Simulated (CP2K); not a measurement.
# PBE0/cc-pVDZ run of CBr2F2 (dibromodifluoromethane)

Aim: the vertical singlet–triplet gap of CBr2F2 (dibromodifluoromethane) at PBE0/cc-pVDZ, from 2 runs. 

The calculation is run with CP2K 2026.2.

**What was measured.**

From NIST CCCBDB, for the gas: dipole moment 0.66 D.

The runs below are set against these values where they give the same quantity.

## 1. Starting point

CBr2F2: 5 atoms, total charge 0, spin state singlet. As SMILES, `FC(F)(Br)Br`. Geometry: relaxed at PBE0-D4/def2-TZVP.

Bond lengths: F1–C2 1.324 Å, C2–F3 1.324 Å, C2–Br4 1.933 Å, C2–Br5 1.933 Å. Angles: F1–C2–F3 108.1°, F1–C2–Br4 109.2°, F1–C2–Br5 109.2°, F3–C2–Br4 109.2°, F3–C2–Br5 109.2°, Br4–C2–Br5 111.7°.

## 2. A single-point energy at PBE0/cc-pVDZ

Contents of mol.inp:

```
&GLOBAL
  PROJECT_NAME mol
  RUN_TYPE ENERGY
  PRINT_LEVEL MEDIUM
&END GLOBAL

&FORCE_EVAL
  METHOD QS
  &DFT
    BASIS_SET_FILE_NAME ./cc_pvdz.basis
    POTENTIAL_FILE_NAME POTENTIAL
    &QS
      METHOD GAPW
      EPS_DEFAULT 1.0E-10
    &END QS
    &MGRID
      CUTOFF 280
      REL_CUTOFF 50
      NGRIDS 4
    &END MGRID
    &POISSON
      PERIODIC NONE
      POISSON_SOLVER MULTIPOLE
    &END POISSON
    &SCF
      SCF_GUESS ATOMIC
      EPS_SCF 1.0E-07
      MAX_SCF 100
      ADDED_MOS 10
      &DIAGONALIZATION
        ALGORITHM STANDARD
      &END DIAGONALIZATION
      &MIXING
        METHOD DIRECT_P_MIXING
        ALPHA 0.4
      &END MIXING
    &END SCF
    &XC
      &XC_FUNCTIONAL
        &HYB_GGA_XC_PBEH
        &END HYB_GGA_XC_PBEH
      &END XC_FUNCTIONAL
      &HF
        FRACTION 0.25
        &SCREENING
          EPS_SCHWARZ 1.0E-10
        &END SCREENING
        &MEMORY
          MAX_MEMORY 1050
        &END MEMORY
      &END HF
    &END XC
    &PRINT
      &MOMENTS
        PERIODIC F
        REFERENCE COM
        MAX_MOMENT 1
      &END MOMENTS
      &MO ON
        ENERGIES T
        OCCUPATION_NUMBERS T
        NDIGITS 6
        &EACH
          QS_SCF 0
        &END EACH
        ADD_LAST NUMERIC
      &END MO
      &LOWDIN ON
      &END LOWDIN
      &HIRSHFELD OFF
      &END HIRSHFELD
    &END PRINT
  &END DFT
  &SUBSYS
    &CELL
      ABC 8.9 9.7 9.6
      PERIODIC NONE
    &END CELL
    &COORD
      F      3.507400     4.392350     6.114200
      C      4.482600     4.418150     5.218800
      F      5.392600     3.524350     5.574500
      Br     3.768500     3.944550     3.485800
      Br     5.287800     6.175650     5.204900
    &END COORD
    &KIND F
      BASIS_SET cc-pVDZ
      POTENTIAL ALL
      LEBEDEV_GRID 194
      RADIAL_GRID 100
    &END KIND
    &KIND C
      BASIS_SET cc-pVDZ
      POTENTIAL ALL
      LEBEDEV_GRID 194
      RADIAL_GRID 100
    &END KIND
    &KIND Br
      BASIS_SET cc-pVDZ
      POTENTIAL ALL
      LEBEDEV_GRID 194
      RADIAL_GRID 100
    &END KIND
  &END SUBSYS
&END FORCE_EVAL
```

Started as:

```console
$ OMP_NUM_THREADS=1 cp2k.psmp -i mol.inp -o mol.out
```

The program printed:

```text
CP2K| version string:                                       CP2K version 2026.2
[...]
 GLOBAL| Method name                                                        CP2K
[...]
 GLOBAL| Run type                                                         ENERGY
[...]
 DFT| Spin restricted Kohn-Sham (RKS) calculation                            RKS
 DFT| Multiplicity                                                             1
[...]
 DFT| Charge                                                                   0
[...]
 FUNCTIONAL| HYB_GGA_XC_PBEH:
[...]
 QS| Method:                                                                GAPW
[...]
 QS| Density cutoff [a.u.]:                                                140.0
[...]
 QS| Relative density cutoff [a.u.]:                                        25.0
[...]
                             - Atoms:                                          5
[...]
                             - Spherical basis functions:                     96
[...]
 Number of electrons:                                                         94
[...]
     1 P_Mix/Diag. 0.40E+00   62.2     0.67969288     -5385.9915124580 -5.39E+03
[...]
    15 DIIS/Diag.  0.77E-07    1.2     0.00000005     -5385.2176755515 -2.73E-12
  *** SCF run converged in    15 steps ***
[...]
  Overlap energy of the core charge distribution:               0.00000028987131
  Self energy of the core charge distribution:              -1620.50400568065083
  Core Hamiltonian energy:                                  -4166.63689719491049
  Hartree energy:                                             194.17452902398429
  Exchange-correlation energy:                                -29.28617078071780
  Hartree-Fock Exchange energy:                               -51.10315661832563
[...]
                     Mulliken Population Analysis
 #  Atom  Element  Kind  Atomic population                           Net charge
       1     F        1          9.113249                             -0.113249
       2     C        2          5.808387                              0.191613
       3     F        1          9.113481                             -0.113481
       4     Br       3         34.982766                              0.017234
       5     Br       3         34.982117                              0.017883
 # Total charge                             94.000000                 -0.000000
[...]
  Dipole moment [Debye]
    X=  0.1388784E-01 Y=  0.1942962E+00 Z= -0.2526142E+00  Total=      0.3189951
 ENERGY| Total FORCE_EVAL ( QS ) energy [hartree]          -5385.217675551451975
[...]
```

Run time: 80 s. Hardware: 1 thread of Arm Neoverse V1, shared host; peak memory 0.55 GiB.

## 3. The triplet at the same level

Contents of mol.inp:

```
&GLOBAL
 PROJECT mol
 RUN_TYPE ENERGY
 PRINT_LEVEL MEDIUM
&END

&FORCE_EVAL
 METHOD Quickstep
 &DFT
  BASIS_SET_FILE_NAME ./cc_pvdz.basis
  POTENTIAL_FILE_NAME POTENTIAL
  CHARGE 0
  MULTIPLICITY 3
  UKS T
  &QS
   METHOD GAPW
   EPS_DEFAULT 1.0E-10
  &END
  &MGRID
   CUTOFF 280
   REL_CUTOFF 50
   NGRIDS 4
  &END
  &POISSON
   PERIODIC NONE
   POISSON_SOLVER MULTIPOLE
  &END
  &SCF
   SCF_GUESS ATOMIC
   EPS_SCF 1.0E-06
   MAX_SCF 40
   &OT ON
    MINIMIZER DIIS
    PRECONDITIONER FULL_ALL
   &END
   &OUTER_SCF
    EPS_SCF 1.0E-06
    MAX_SCF 10
   &END
  &END
  &XC
   &XC_FUNCTIONAL
    &HYB_GGA_XC_PBEH
    &END
   &END
   &HF
    FRACTION 0.25
    &SCREENING
     EPS_SCHWARZ 1.0E-10
     SCREEN_ON_INITIAL_P F
    &END
    &INTERACTION_POTENTIAL
     POTENTIAL_TYPE COULOMB
    &END
    &MEMORY
     MAX_MEMORY 1050
    &END
   &END
  &END
  &PRINT
   &MOMENTS
    PERIODIC F
    REFERENCE COM
    MAX_MOMENT 1
   &END
   &MO_CUBES
    NLUMO 3
    NHOMO -1
    WRITE_CUBE F
   &END
   &LOWDIN ON
   &END
   &HIRSHFELD OFF
   &END
  &END
 &END
 &SUBSYS
  &CELL
   ABC [angstrom] 8.9 9.7 9.6
   PERIODIC NONE
  &END
  &COORD
   UNIT bohr
   F     -1.8337902    -0.2142949     1.8638369
   C      0.0090707    -0.1655400     0.1717761
   F      1.7287215    -1.8545772     0.8439517
   Br    -1.3403827    -1.0605143    -3.1031193
   Br     1.5306782     3.1556537     0.1455089
  &END
  &TOPOLOGY
   &CENTER_COORDINATES
   &END
  &END
  &KIND F
   BASIS_SET cc-pVDZ
   POTENTIAL ALL
   LEBEDEV_GRID 194
   RADIAL_GRID 100
  &END
  &KIND C
   BASIS_SET cc-pVDZ
   POTENTIAL ALL
   LEBEDEV_GRID 194
   RADIAL_GRID 100
  &END
  &KIND Br
   BASIS_SET cc-pVDZ
   POTENTIAL ALL
   LEBEDEV_GRID 194
   RADIAL_GRID 100
  &END
 &END
&END
```

Started as:

```console
$ OMP_NUM_THREADS=1 cp2k.psmp -i mol.inp -o mol.out
```

The program printed:

```text
CP2K| version string:                                       CP2K version 2026.2
[...]
 GLOBAL| Method name                                                        CP2K
[...]
 GLOBAL| Run type                                                         ENERGY
[...]
 DFT| Spin unrestricted (spin-polarized) Kohn-Sham calculation               UKS
 DFT| Multiplicity                                                             3
[...]
 DFT| Charge                                                                   0
[...]
 FUNCTIONAL| HYB_GGA_XC_PBEH:
[...]
 QS| Method:                                                                GAPW
[...]
 QS| Density cutoff [a.u.]:                                                140.0
[...]
 QS| Relative density cutoff [a.u.]:                                        25.0
[...]
                             - Atoms:                                          5
[...]
                             - Spherical basis functions:                     96
[...]
 Number of electrons:                                                         48
[...]
     1 OT DIIS     0.15E+00   61.8     0.23327812     -5273.2678163765 -5.27E+03
[...]
    28 OT DIIS     0.15E+00    2.2     0.00000098     -5385.0372964912 -3.97E-09
  *** SCF run converged in    28 steps ***
[...]
  Overlap energy of the core charge distribution:               0.00000028987128
  Self energy of the core charge distribution:              -1620.50400568065083
  Core Hamiltonian energy:                                  -4166.33368029245048
  Hartree energy:                                             194.07463975448670
  Exchange-correlation energy:                                -29.30495645700323
  Hartree-Fock Exchange energy:                               -51.10619461471695
[...]
                     Mulliken Population Analysis
 #  Atom  Element  Kind  Atomic population (alpha,beta) Net charge  Spin moment
       1     F        1         4.571778     4.566097    -0.137874     0.005681
       2     C        2         3.106990     2.740504     0.152506     0.366487
       3     F        1         4.571822     4.566144    -0.137966     0.005679
       4     Br       3        17.874691    17.063652     0.061657     0.811039
       5     Br       3        17.874718    17.063604     0.061678     0.811114
 # Total charge and spin       48.000000    46.000000     0.000000     2.000000
[...]
  Dipole moment [Debye]
    X=  0.8970624E-02 Y=  0.1296896E+00 Z= -0.1754042E+00  Total=      0.2183266
[...]
 HOMO - LUMO gap [eV] :    2.243322
 ENERGY| Total FORCE_EVAL ( QS ) energy [hartree]          -5385.037296491153029
[...]
```

Wall time 3.5 min (1 thread of Arm Neoverse V1, shared host); peak memory 0.65 GiB.

## 4. Outcome

At PBE0/cc-pVDZ:

```
                                        quantity           value
                           singlet: total energy  -5385.21768 Eh
                          singlet: dipole moment          0.32 D
                            singlet: HOMO energy        -8.43 eV
                            singlet: LUMO energy        -1.48 eV
                          singlet: HOMO–LUMO gap         6.95 eV
                           triplet: total energy  -5385.03730 Eh
                          triplet: dipole moment          0.22 D
     triplet: HOMO energy (highest over α and β)        -3.63 eV
                                   triplet: ⟨S²⟩           2.006
vertical energy of the triplet above the singlet        4.908 eV
```

At this shape the triplet lies 4.91 eV (474 kJ/mol) above the singlet. At PBE0/cc-pVDZ: The measured dipole moment is 0.66 D (NIST CCCBDB); the computed value is 0.34 D (52 %) too low.
